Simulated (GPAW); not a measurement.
Crystal: GaGe3.

```xyz
4
Lattice="0.0000 3.3872 3.3872 3.3872 0.0000 3.3872 3.3872 3.3872 0.0000" Properties=species:S:1:pos:R:3 pbc="T T T"
Ge    3.3872    3.3872    3.3872
Ge    5.0808    5.0808    5.0808
Ge    1.6936    1.6936    1.6936
Ga    0.0000    0.0000    0.0000
```

The cell comes from a database or a generator and needn't be the stable form of this composition.

```yaml
Program: GPAW 26.7.0
Task: relaxation of cell and atoms
Functional: PBEsol
Dispersion: D4
Potentials_or_basis: PAW data sets generated in the run's folder for this functional
Cutoff: 600 eV
Basis: pw
k_mesh: 7 × 7 × 7
Occupations: fermi-dirac, width 0.05 eV
Spin: no spin polarisation
```

At the start: pressure -6.0 GPa; volume 19.43 Å³/atom.

Where does the relaxation end?

Over 4 steps the energy falls by 33.3 meV/atom and the volume is 17.81 Å³/atom (-8.3 %); space group Fm-3m (No. 225, to 0.05 Å).

Step by step:
```tsv
step	energy change (eV)	largest force (eV/Å)	pressure (GPa)	volume (Å³)
1	0.0000	0.0000	-5.95	77.72
2	-0.0215	0.0000	-5.55	77.12
3	-0.1292	0.0000	1.18	70.14
4	-0.1332	0.0000	-0.13	71.23
```

Final structure:
```yaml
crystal:
  lattice:
    - [0.00000, 3.29017, 3.29017]
    - [3.29017, 0.00000, 3.29017]
    - [3.29017, 3.29017, 0.00000]
  atoms:
    - { symbol: Ge, position: [0.50000, 0.50000, 0.50000] }
    - { symbol: Ge, position: [0.75000, 0.75000, 0.75000] }
    - { symbol: Ge, position: [0.25000, 0.25000, 0.25000] }
    - { symbol: Ga, position: [0.00000, 0.00000, 0.00000] }
```

Caveat: the real-space grid changes only in steps as the cell moves; pairwise dispersion overbinds metals, which lowers pressure and volume.

The PBEsol+D4 cell relaxation behind this (4 atoms in its input) needed 3.5 min (wall time) on one thread of Arm Neoverse N1. The host was shared, so the time is rough.
